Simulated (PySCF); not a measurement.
**U-r2SCAN/def2-SVP (max memory mb 1860) run of CH4BNO− (SMILES [BH2-]NC=O)**

What is the vertical ionisation energy of CH4BNO− at U-r2SCAN/def2-SVP (max memory mb 1860)? 

Program for the calculation: PySCF 2.14.0.

## 1. The structure to begin with

CH4BNO− has 8 atoms, charge -1, and is taken as a doublet. SMILES: `[BH2-]NC=O`. Geometry: relaxed at GFN2-xTB. This is one conformer, not always the lowest.

Bond lengths: B1–N2 1.423 Å, N2–C3 1.376 Å, C3–O4 1.266 Å, B1–H5 1.199 Å, B1–H6 1.180 Å, N2–H7 1.013 Å, C3–H8 1.118 Å. Angles: B1–N2–C3 133.7°, N2–C3–O4 127.4°, B1–N2–H7 115.3°, C3–N2–H7 110.9°, N2–B1–H5 116.4°, N2–B1–H6 122.0°, N2–C3–H8 112.3°, O4–C3–H8 120.3°, H5–B1–H6 121.7°.

## 2. A single-point energy at U-r2SCAN/def2-SVP (max memory mb 1860)

Input file run.py:

```python
from pyscf import gto, dft

system = gto.M(
    atom='''
B     -0.378840     1.193730    -0.384980
N      0.373680     0.078060     0.077210
C      0.065520    -1.239200     0.328340
O     -1.057980    -1.806170     0.189110
H      0.220350     2.225190    -0.510600
H     -1.523770     1.105570    -0.655760
H      1.350860     0.264020     0.268590
H      0.950190    -1.821200     0.688070
''',
    charge=-1,
    spin=1,
    max_memory=1860,
    basis='def2-svp',
    verbose=3,
)

calc0 = dft.UKS(system)
calc0.xc = 'r2scan'
calc0.conv_tol = 1e-10
calc0.grids.level = 0
calc0.kernel()
if not calc0.converged:
    calc0 = calc0.newton().run(calc0.mo_coeff, calc0.mo_occ)

e_tot = calc0.e_tot
print('E(%s) = %.9f' % ('R2SCAN', e_tot))
```

Launch:

```bash
$ OMP_NUM_THREADS=1 python run.py
```

The program printed:

```text
WARN: HOMO -0.139101937326074 >= LUMO -0.139101937326076

converged SCF energy = -195.014947741681  <S^2> = 0.76465363  2S+1 = 2.0146003
E(R2SCAN) = -195.014947742
```

Run time: 3 s. Hardware: 1 thread of Arm Neoverse V1, shared host; peak memory 0.17 GiB.

## 3. Singlet neutral CH4BNO

Input file run.py:

```python
from pyscf import gto, dft

system = gto.M(
    atom='''
B       -0.378840       1.193730      -0.384980
N        0.373680       0.078060       0.077210
C        0.065520      -1.239200       0.328340
O       -1.057980      -1.806170       0.189110
H        0.220350       2.225190      -0.510600
H       -1.523770       1.105570      -0.655760
H        1.350860       0.264020       0.268590
H        0.950190      -1.821200       0.688070
''',
    max_memory=1860,
    verbose=4,
    spin=0,
    basis='def2-svp',
    charge=0,
)

mf = dft.RKS(system)
mf.xc = 'r2scan'
mf.conv_tol = 1e-10
mf.grids.level = 0
mf.kernel()
if not mf.converged:
    mf = mf.newton().run(mf.mo_coeff, mf.mo_occ)

etot = mf.e_tot
print('E = %.10f Eh' % etot)
```

Launch:

```bash
$ OMP_NUM_THREADS=1 python run.py
```

The program printed:

```text
PySCF version 2.14.0

[INPUT] num. atoms = 8
[INPUT] num. electrons = 30
[INPUT] charge = 0
[INPUT] spin (= nelec alpha-beta = 2S) = 0
[INPUT] symmetry False subgroup None
[INPUT] Mole.unit = angstrom
[INPUT] Symbol           X                Y                Z      unit          X                Y                Z       unit  Magmom
[INPUT]  1 B     -0.378840000000   1.193730000000  -0.384980000000 AA   -0.715903845030   2.255822766677  -0.727506763435 Bohr   0.0
[INPUT]  2 N      0.373680000000   0.078060000000   0.077210000000 AA    0.706152858227   0.147512021284   0.145905754078 Bohr   0.0
[INPUT]  3 C      0.065520000000  -1.239200000000   0.328340000000 AA    0.123814855682  -2.341748613561   0.620472675740 Bohr   0.0
[INPUT]  4 O     -1.057980000000  -1.806170000000   0.189110000000 AA   -1.999292445267  -3.413166634406   0.357366107416 Bohr   0.0
[INPUT]  5 H      0.220350000000   2.225190000000  -0.510600000000 AA    0.416401151548   4.204999675121  -0.964894159203 Bohr   0.0
[INPUT]  6 H     -1.523770000000   1.105570000000  -0.655760000000 AA   -2.879507976829   2.089224511535  -1.239206803445 Bohr   0.0
[INPUT]  7 H      1.350860000000   0.264020000000   0.268590000000 AA    2.552755432630   0.498925491408   0.507561539797 Bohr   0.0
[INPUT]  8 H      0.950190000000  -1.821200000000   0.688070000000 AA    1.795598866300  -3.441569218058   1.300263854529 Bohr   0.0

nuclear repulsion = 103.170002562832
number of shells = 36
number of NR pGTOs = 124
number of NR cGTOs = 76
basis = def2-svp
ecp = {}

******** <class 'pyscf.dft.rks.RKS'> ********
method = RKS
initial guess = minao
damping factor = 0
level_shift factor = 0
DIIS = <class 'pyscf.scf.diis.CDIIS'>
diis_start_cycle = 1
diis_space = 8
diis_damp = 0
SCF conv_tol = 1e-10
SCF conv_tol_grad = None
SCF max_cycles = 50
direct_scf = True
direct_scf_tol = 1e-13
XC library pyscf.dft.libxc version 7.0.0
    S. Lehtola, C. Steigemann, M. J.T. Oliveira, and M. A.L. Marques.,  SoftwareX 7, 1–5 (2018)
XC functionals = r2scan
    J. W. Furness, A. D. Kaplan, J. Ning, J. P. Perdew, and J. Sun.,  J. Phys. Chem. Lett. 11, 8208-8215 (2020)
    J. W. Furness, A. D. Kaplan, J. Ning, J. P. Perdew, and J. Sun.,  J. Phys. Chem. Lett. 11, 9248-9248 (2020)
    J. W. Furness, A. D. Kaplan, J. Ning, J. P. Perdew, and J. Sun.,  J. Phys. Chem. Lett. 11, 8208-8215 (2020)
    J. W. Furness, A. D. Kaplan, J. Ning, J. P. Perdew, and J. Sun.,  J. Phys. Chem. Lett. 11, 9248-9248 (2020)
radial grids:
    Treutler-Ahlrichs [JCP 102, 346 (1995); DOI:10.1063/1.469408] (M4) radial grids

becke partition: Becke, JCP 88, 2547 (1988); DOI:10.1063/1.454033
pruning grids: <function nwchem_prune>
grids dens level: 0
symmetrized grids: False
atomic radii adjust function: <function treutler_atomic_radii_adjust>
small_rho_cutoff = 0
Set gradient conv threshold to 1e-05
Initial guess from minao.
tot grids = 6800
init E= -195.205291852944
  HOMO = -0.357658098178549  LUMO = -0.139101937326076  gap/eV = 5.94722
cycle= 1 E= -194.859450569172  delta_E= 0.346  |g|= 0.876  |ddm|= 2.88
  HOMO = -0.0558464119893336  LUMO = -0.038146651988709  gap/eV = 0.48164
cycle= 2 E= -193.214137120872  delta_E= 1.65  |g|= 2.68  |ddm|=  4.4
  HOMO = -0.248132999464252  LUMO = -0.0792913140705331  gap/eV = 4.59442
cycle= 3 E= -195.01093322321  delta_E= -1.8  |g|= 0.222  |ddm|= 3.96
  HOMO = -0.232249365167341  LUMO = -0.090769611438926  gap/eV = 3.84986
cycle= 4 E= -195.013209448276  delta_E= -0.00228  |g|= 0.217  |ddm|= 0.366
  HOMO = -0.234151555122689  LUMO = -0.0885760528250432  gap/eV = 3.96131
cycle= 5 E= -195.023662472727  delta_E= -0.0105  |g|= 0.0265  |ddm|= 0.154
  HOMO = -0.237199065844167  LUMO = -0.0871470134763705  gap/eV = 4.08312
cycle= 6 E= -195.02385698552  delta_E= -0.000195  |g|= 0.00927  |ddm|= 0.035
  HOMO = -0.23646725202282  LUMO = -0.08705981641512  gap/eV = 4.06558
cycle= 7 E= -195.023881057523  delta_E= -2.41e-05  |g|= 0.00167  |ddm|= 0.0094
  HOMO = -0.236868899238678  LUMO = -0.0873284819268196  gap/eV = 4.06920
cycle= 8 E= -195.023881705384  delta_E= -6.48e-07  |g|= 0.000471  |ddm|= 0.00211
  HOMO = -0.236820249545735  LUMO = -0.0872661056202682  gap/eV = 4.06958
cycle= 9 E= -195.023881763652  delta_E= -5.83e-08  |g|= 7.02e-05  |ddm|= 0.000572
  HOMO = -0.236824803310118  LUMO = -0.0872722216058075  gap/eV = 4.06953
cycle= 10 E= -195.023881764801  delta_E= -1.15e-09  |g|= 9.06e-06  |ddm|= 7.52e-05
  HOMO = -0.236824978776352  LUMO = -0.0872719693538535  gap/eV = 4.06954
cycle= 11 E= -195.023881764824  delta_E= -2.28e-11  |g|= 2.48e-06  |ddm|= 1.29e-05
  HOMO = -0.236825597681879  LUMO = -0.0872721534057166  gap/eV = 4.06956
Extra cycle  E= -195.023881764817  delta_E= 6.99e-12  |g|= 5.99e-06  |ddm|= 8.19e-06
converged SCF energy = -195.023881764817
E = -195.0238817648 Eh
```

Run time: 1.8 s. Hardware: 1 thread of Arm Neoverse V1, shared host; peak memory 0.17 GiB.

## 4. Summary of results

Level: U-r2SCAN/def2-SVP (max memory mb 1860).

| quantity | value |
| --- | --- |
| doublet CH4BNO−: total energy | -195.01495 Eh |
| doublet CH4BNO−: HOMO energy (highest over α and β) | 3.03 eV |
| doublet CH4BNO−: LUMO energy (lowest over α and β) | 4.90 eV |
| doublet CH4BNO−: ⟨S²⟩ | 0.765 |
| singlet neutral CH4BNO: total energy | -195.02388 Eh |
| singlet neutral CH4BNO: dipole moment | 3.63 D |
| singlet neutral CH4BNO: HOMO energy | -6.44 eV |
| singlet neutral CH4BNO: LUMO energy | -2.37 eV |
| singlet neutral CH4BNO: HOMO–LUMO gap | 4.07 eV |
| vertical ionisation energy (to the singlet neutral) | -0.243 eV |

What this shows: The species is unbound against losing an electron at this level, by 0.24 eV (−23.5 kJ/mol); missing correlation or diffuse functions can give that sign where the real anion is bound. Only the singlet of the ionised species was computed; a triplet could lie lower. Mulliken charges (doublet CH4BNO−) run from -0.43 on O4 to +0.10 on C3; they depend strongly on the basis. The HOMO (doublet CH4BNO−) lies at positive energy, 3.03 eV, as semi-local functionals often give for anions; only total energies tell whether the electron is bound. Mulliken charges (singlet neutral CH4BNO) run from -0.28 on O4 to +0.21 on C3; they depend strongly on the basis.
